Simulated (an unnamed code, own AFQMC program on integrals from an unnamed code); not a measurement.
# AlGeH3+ (doublet): quantum Monte Carlo beside coupled cluster, cc-pVTZ, part 2 of 2

unnamed code, Gaussian basis, and an in-house AFQMC program on its integrals; all values are calculated; cc-pVTZ, frozen cores.

## 9. wB97M-V (unrestricted)

File in.yaml:

```yaml
crystal:
  periodic: [false, false, false]
  atoms:
    - {symbol: Ge, position_ang: [-0.042193, 0.000000, 0.662306]}
    - {symbol: Al, position_ang: [0.019956, 0.000001, -1.825711]}
    - {symbol: H, position_ang: [0.749707, -1.065978, -0.343663]}
    - {symbol: H, position_ang: [0.749700, 1.065983, -0.343662]}
    - {symbol: H, position_ang: [1.007150, 0.000002, 1.828832]}
basis:
  gaussian: {orbitals: cc-pVTZ}
total_charge: 1
magnetization: {spin_polarized: true, initial_magnetization: 1}
hamiltonian: {xc: {name: wB97M-V}}
output: {orbitals: {seedname: orbitals}}
```

Started as:

```sh
dft run in.yaml --threads 1 --pin off --events-out ev --progress --plain --max-ram 5632MiB --backend cpu
```

Log (excerpt; [...] marks lines left out):

```text
Functional definition: wB97M-V
  name "wB97M-V"
  cite "Mardirossian & Head-Gordon, J. Chem. Phys. 144, 214110 (2016) doi:10.1063/1.4952647"
  cite "Becke, J. Chem. Phys. 107, 8554 (1997) doi:10.1063/1.475007"
  cite "Vydrov & Van Voorhis, J. Chem. Phys. 133, 244103 (2010) doi:10.1063/1.3521275"
  # Of w^i u^j: cxij and so on, Table III.
[...]
  gx(w, u) = 1 - cx + cx01*u + cx10*w
  gss(w, u) = css00 + css04*u^4 + css10*w + css20*w^2 + css43*w^4*u^3
  gos(w, u) = cos00 + cos10*w + (cos20 + cos21*u)*w^2 + (cos60 + cos61*u)*w^6
[...]
      + integral(e_c_pw_mod_opposite_spin*gos(b97_w_opposite, b97_u_opposite)) + vv10(b, c)
860 factors; their error is unknown
197 factors; integrals over basis functions are off by at most 1.7e-5 eV
[...]
mean field -63151.32090024 eV, -2320.7682375809 hartree, gradient 3.2e-6 eV, S^2 0.756019; 2 other end points of the search recorded, 0 dependent functions left out
reference -63151.32094432 eV, -2320.7682392008 hartree; 24, 23 occupied and 95, 96 virtual orbitals, 860 factors
Total energy: -63151.32094432 eV, -2320.7682392008 hartree
```

Run time: 41 s. Hardware: 1 thread of AMD EPYC 7R13 (Zen 3), shared host; peak memory 1.6 GiB.

From the report: ⟨S²⟩ of the determinant 0.756 (pure doublet: 0.75).

## 10. B2PLYP (unrestricted)

Edit in.yaml of step 9 so:

```diff
@@ -12,3 +12,3 @@
 magnetization: {spin_polarized: true, initial_magnetization: 1}
-hamiltonian: {xc: {name: wB97M-V}}
-output: {orbitals: {seedname: orbitals}}
+hamiltonian: {xc: {name: B2PLYP}}
+correlation: {electrons: outside_noble_gas}
```

Same command.

Log (excerpt; [...] marks lines left out):

```text
Functional definition: B2PLYP
  name "B2PLYP"
  cite "Grimme, J. Chem. Phys. 124, 034108 (2006) doi:10.1063/1.2148954"
  cite "Becke, Phys. Rev. A 38, 3098 (1988) doi:10.1103/PhysRevA.38.3098"
  cite "Lee, Yang & Parr, Phys. Rev. B 37, 785 (1988) doi:10.1103/PhysRevB.37.785"
[...]
731 factors; integrals over basis functions are off by at most 1.2e-3 eV
[...]
mean field -63139.01352515 eV, -2320.3159498888 hartree, gradient 5.0e-6 eV, S^2 0.826227; 5 other end points of the search recorded, 0 dependent functions left out
19 core orbitals not correlated: weight in the atoms' cores, before any rotation towards them, 0.999 or more for the frozen orbitals, at most 0.000 for the correlated occupied ones
reference -63139.01366386 eV, -2320.3159549863 hartree; 5, 4 occupied and 95, 96 virtual orbitals, 731 factors
second order -5.67334359 eV of doubles, -0.00000000 eV of singles
Total energy: -63140.54546663 eV, -2320.3722476997 hartree
```

Run time: 29 s. Hardware: 1 thread of AMD EPYC 7R13 (Zen 3), shared host; peak memory 1.9 GiB.

From the report: ⟨S²⟩ of the determinant 0.826 (pure doublet: 0.75).

## 11. Phaseless AFQMC, CISD trial on UHF

It reads the integrals that the CCSD(T) run on this determinant wrote.

Started as:

```sh
afqmc ham --method phaseless --trial cisd --walkers 400 --populations 10 --least-time 60 --time-step 0.005 --steps-per-block 50 --equilibration-blocks 28 --max-blocks 4000 --target-error 0.00018 --factor-cut 1e-05 --start spin_pure --seed 2321 --release-times 0.24,0.51,0.99,1.62,2.4 --release-step 0.03 --release-every 3 --taylor-order 6
```

Log:

```text
orbitals 100  electrons 5 4  factors 674 of 731
reference energy -2318.72730385 Eh
CCSD correlation -0.19628128 Eh in 18 cycles, weight of the determinant in the CISD state 0.8493
energy of the start -2318.920711 Eh
 block  time / (1/Eh)  mean weight  energy / Eh
     1     0.250  1.0001  -2318.920061
     2     0.500  1.0008  -2318.921995
     3     0.750  1.0001  -2318.924238
     4     1.000  0.9997  -2318.925824
     5     1.250  0.9995  -2318.927317
     6     1.500  0.9994  -2318.927609
     7     1.750  0.9997  -2318.928640
     8     2.000  1.0002  -2318.929746
     9     2.250  1.0004  -2318.930500
    10     2.500  1.0008  -2318.931105
    17     4.250  1.0001  -2318.933897
    25     6.250  1.0008  -2318.933992
    33     8.250  0.9985  -2318.933862
    41    10.250  1.0002  -2318.931794
    49    12.250  1.0010  -2318.932768
    57    14.250  0.9999  -2318.932296
    65    16.250  1.0003  -2318.933072
    73    18.250  1.0005  -2318.933417
    81    20.250  1.0001  -2318.933687
    89    22.250  1.0017  -2318.933613
    97    24.250  1.0000  -2318.933516
   105    26.250  1.0007  -2318.931879
   113    28.250  1.0002  -2318.931434
   121    30.250  0.9993  -2318.933158
   129    32.250  1.0007  -2318.933651
   137    34.250  0.9996  -2318.932838
   145    36.250  1.0000  -2318.935007
   153    38.250  1.0003  -2318.930278
   161    40.250  1.0003  -2318.932723
   169    42.250  1.0002  -2318.931975
   177    44.250  1.0000  -2318.930449
   185    46.250  0.9998  -2318.933231
   193    48.250  0.9999  -2318.931892
   201    50.250  1.0007  -2318.933088
   209    52.250  1.0002  -2318.932179
   217    54.250  0.9999  -2318.933722
   225    56.250  0.9996  -2318.930317
   233    58.250  1.0000  -2318.934847
   241    60.250  1.0001  -2318.934270
   249    62.250  1.0007  -2318.932266
   257    64.250  1.0007  -2318.936122
   265    66.250  0.9999  -2318.935928
   273    68.250  0.9997  -2318.934279
   281    70.250  1.0006  -2318.932010
   289    72.250  1.0002  -2318.936101
   297    74.250  0.9997  -2318.936890
   305    76.250  1.0006  -2318.929850
   313    78.250  1.0017  -2318.932542
   321    80.250  1.0002  -2318.935866
   329    82.250  0.9997  -2318.932201
error from the spread of 10 populations
released: time / (1/Eh)  energy / Eh  error  mean overlap
  0.24  -2318.934001  0.000242  0.9967
  0.51  -2318.934290  0.000204  0.9939
  0.99  -2318.934819  0.000145  0.9889
  1.62  -2318.934941  0.000184  0.9758
  2.40  -2318.934076  0.000351  0.9803
energy -2318.933629 +/- 0.000266 Eh
```

Energy -63101.3987 ± 0.0072 eV. Caveats: constraint bias not in the error.

## 12. Phaseless AFQMC, single-determinant trial on UHF

It reads the integrals that the CCSD(T) run on this determinant wrote.

Started as:

```sh
afqmc ham --method phaseless --trial hf --walkers 400 --populations 10 --least-time 40 --time-step 0.005 --steps-per-block 20 --equilibration-blocks 112 --max-blocks 4000 --target-error 0.0009000000000000001 --factor-cut 1e-05 --start spin_pure --seed 2988 --taylor-order 6
```

Log:

```text
orbitals 100  electrons 5 4  factors 674 of 731
reference energy -2318.72730385 Eh
CCSD correlation -0.19628128 Eh in 18 cycles, weight of the determinant in the CISD state 0.8493
energy of the start -2318.728359 Eh
 block  time / (1/Eh)  mean weight  energy / Eh
     1     0.100  1.0003  -2318.764241
     2     0.200  1.0009  -2318.792049
     3     0.300  1.0008  -2318.813536
     4     0.400  1.0008  -2318.832681
     5     0.500  1.0003  -2318.846381
     6     0.600  1.0007  -2318.855741
     7     0.700  1.0000  -2318.862251
     8     0.800  1.0009  -2318.873359
     9     0.900  1.0005  -2318.878176
    10     1.000  0.9998  -2318.881657
    13     1.300  1.0001  -2318.891849
    25     2.500  0.9990  -2318.922115
    37     3.700  0.9997  -2318.930156
    49     4.900  0.9998  -2318.931943
    61     6.100  1.0003  -2318.946989
    73     7.300  0.9994  -2318.940161
    85     8.500  1.0002  -2318.928049
    97     9.700  1.0003  -2318.933638
   109    10.900  1.0001  -2318.927955
   121    12.100  1.0004  -2318.923601
   133    13.300  1.0010  -2318.928362
   145    14.500  1.0005  -2318.931076
   157    15.700  1.0008  -2318.930159
   169    16.900  0.9991  -2318.935024
   181    18.100  0.9992  -2318.915928
   193    19.300  0.9987  -2318.925116
   205    20.500  1.0002  -2318.919715
   217    21.700  0.9992  -2318.924063
   229    22.900  0.9999  -2318.930866
   241    24.100  1.0002  -2318.924166
   253    25.300  0.9990  -2318.929589
   265    26.500  0.9998  -2318.935176
   277    27.700  1.0000  -2318.942678
   289    28.900  0.9995  -2318.943263
   301    30.100  1.0008  -2318.931541
   313    31.300  1.0003  -2318.919929
   325    32.500  1.0006  -2318.926300
   337    33.700  0.9999  -2318.933930
   349    34.900  0.9988  -2318.919579
   361    36.100  1.0004  -2318.926333
   373    37.300  0.9999  -2318.924718
   385    38.500  1.0007  -2318.936626
   397    39.700  0.9998  -2318.937301
   409    40.900  1.0004  -2318.930866
   421    42.100  0.9992  -2318.933914
   433    43.300  0.9994  -2318.932859
   445    44.500  0.9996  -2318.944547
   457    45.700  0.9999  -2318.929270
   469    46.900  1.0007  -2318.936400
   481    48.100  1.0019  -2318.929568
   493    49.300  1.0000  -2318.930744
   505    50.500  1.0000  -2318.941562
error from the spread of 10 populations
energy -2318.932668 +/- 0.001766 Eh
```

Hardware: 1 × NVIDIA H100 80GB HBM3 with 2 threads of AMD EPYC 7R13 (Zen 3), shared host.

Energy -63101.3725 ± 0.0481 eV. Caveats: constraint bias not in the error; error above the target.

## 13. Free-projection AFQMC, CISD trial on UHF

It reads the integrals that the CCSD(T) run on this determinant wrote.

Started as:

```sh
afqmc ham --method free --trial cisd --walkers 400 --time-step 0.03 --max-blocks 4000 --target-error 0.00036 --factor-cut 1e-05 --seed 7847 --times 0,0.3,0.6,1.2,1.8,2.4,3.6,4.8,6 --taylor-order 8
```

Log:

```text
orbitals 100  electrons 5 4  factors 674 of 731
reference energy -2318.72730385 Eh
CCSD correlation -0.19628128 Eh in 18 cycles, weight of the determinant in the CISD state 0.8493
repeat  energy at the last time / Eh  error
    10  -2318.934825  0.001283
    20  -2318.934345  0.000842
    30  -2318.934837  0.000799
    40  -2318.934764  0.000696
    50  -2318.934939  0.000616
time / (1/Eh)  energy / Eh  error  mean overlap
  0.00  -2318.923599  0.000055  1.1779
  0.30  -2318.928615  0.000068  1.1762
  0.60  -2318.930956  0.000083  1.1746
  1.20  -2318.932932  0.000123  1.1819
  1.80  -2318.933705  0.000157  1.1924
  2.40  -2318.934146  0.000160  1.2030
  3.60  -2318.934415  0.000254  1.2049
  4.80  -2318.934789  0.000373  1.2098
  6.00  -2318.935202  0.000568  1.2088
energy -2318.935202 +/- 0.000568 Eh
```

Hardware: 1 × NVIDIA H100 80GB HBM3 with 2 threads of AMD EPYC 7R13 (Zen 3), shared host.

Energy -63101.4415 ± 0.0155 eV. Caveats: remainder of the start not in the error; error above the target.

## 14. AFQMC on the ladder

On the UHF determinant, counted from CCSD(T) (a yardstick, not exact):

| level | energy (eV) | from CCSD(T) (kJ/mol) | statistical error (kJ/mol) |
| --- | --- | --- | --- |
| HF | -63095.7843 | +540.0 |  |
| MP2 | -63100.2636 | +107.8 |  |
| CCSD | -63101.1253 | +24.7 |  |
| CCSD(T) | -63101.3811 | 0.0 |  |
| Phaseless AFQMC, CISD trial, step 0.005, 400 walkers | -63101.3987 | -1.7 | 0.7 |
| Phaseless AFQMC, single-determinant trial, step 0.005, 400 walkers | -63101.3725 | +0.8 | 4.6 |
| Free-projection AFQMC, CISD trial, step 0.03, 400 walkers | -63101.4415 | -5.8 | 1.5 |

The functionals' totals stand on their own zeros and serve differences with other points: PBE -63142.897 eV; r2SCAN -63154.215 eV; PBE0 -63144.868 eV; B3LYP -63157.118 eV; wB97M-V -63151.321 eV; B2PLYP -63140.545 eV.

## 15. Outcome

This closing draws on all 2 parts.

```
                                                     quantity              value
              Phaseless AFQMC, CISD trial on UHF from CCSD(T)  -1.7 ± 0.7 kJ/mol
Phaseless AFQMC, single-determinant trial on UHF from CCSD(T)  +0.8 ± 4.6 kJ/mol
        Free-projection AFQMC, CISD trial on UHF from CCSD(T)  -5.8 ± 1.5 kJ/mol
```

What this shows: On UHF the phaseless walk with the CISD trial lies -1.7 kJ/mol from CCSD(T), within three error bars. Free projection has no constraint; at the last time it gives -5.8 ± 1.5 kJ/mol, and from a start that isn't spin pure other spins can mix in. Error bars are statistical and leave out the constraint, the time step and what remains of the start.
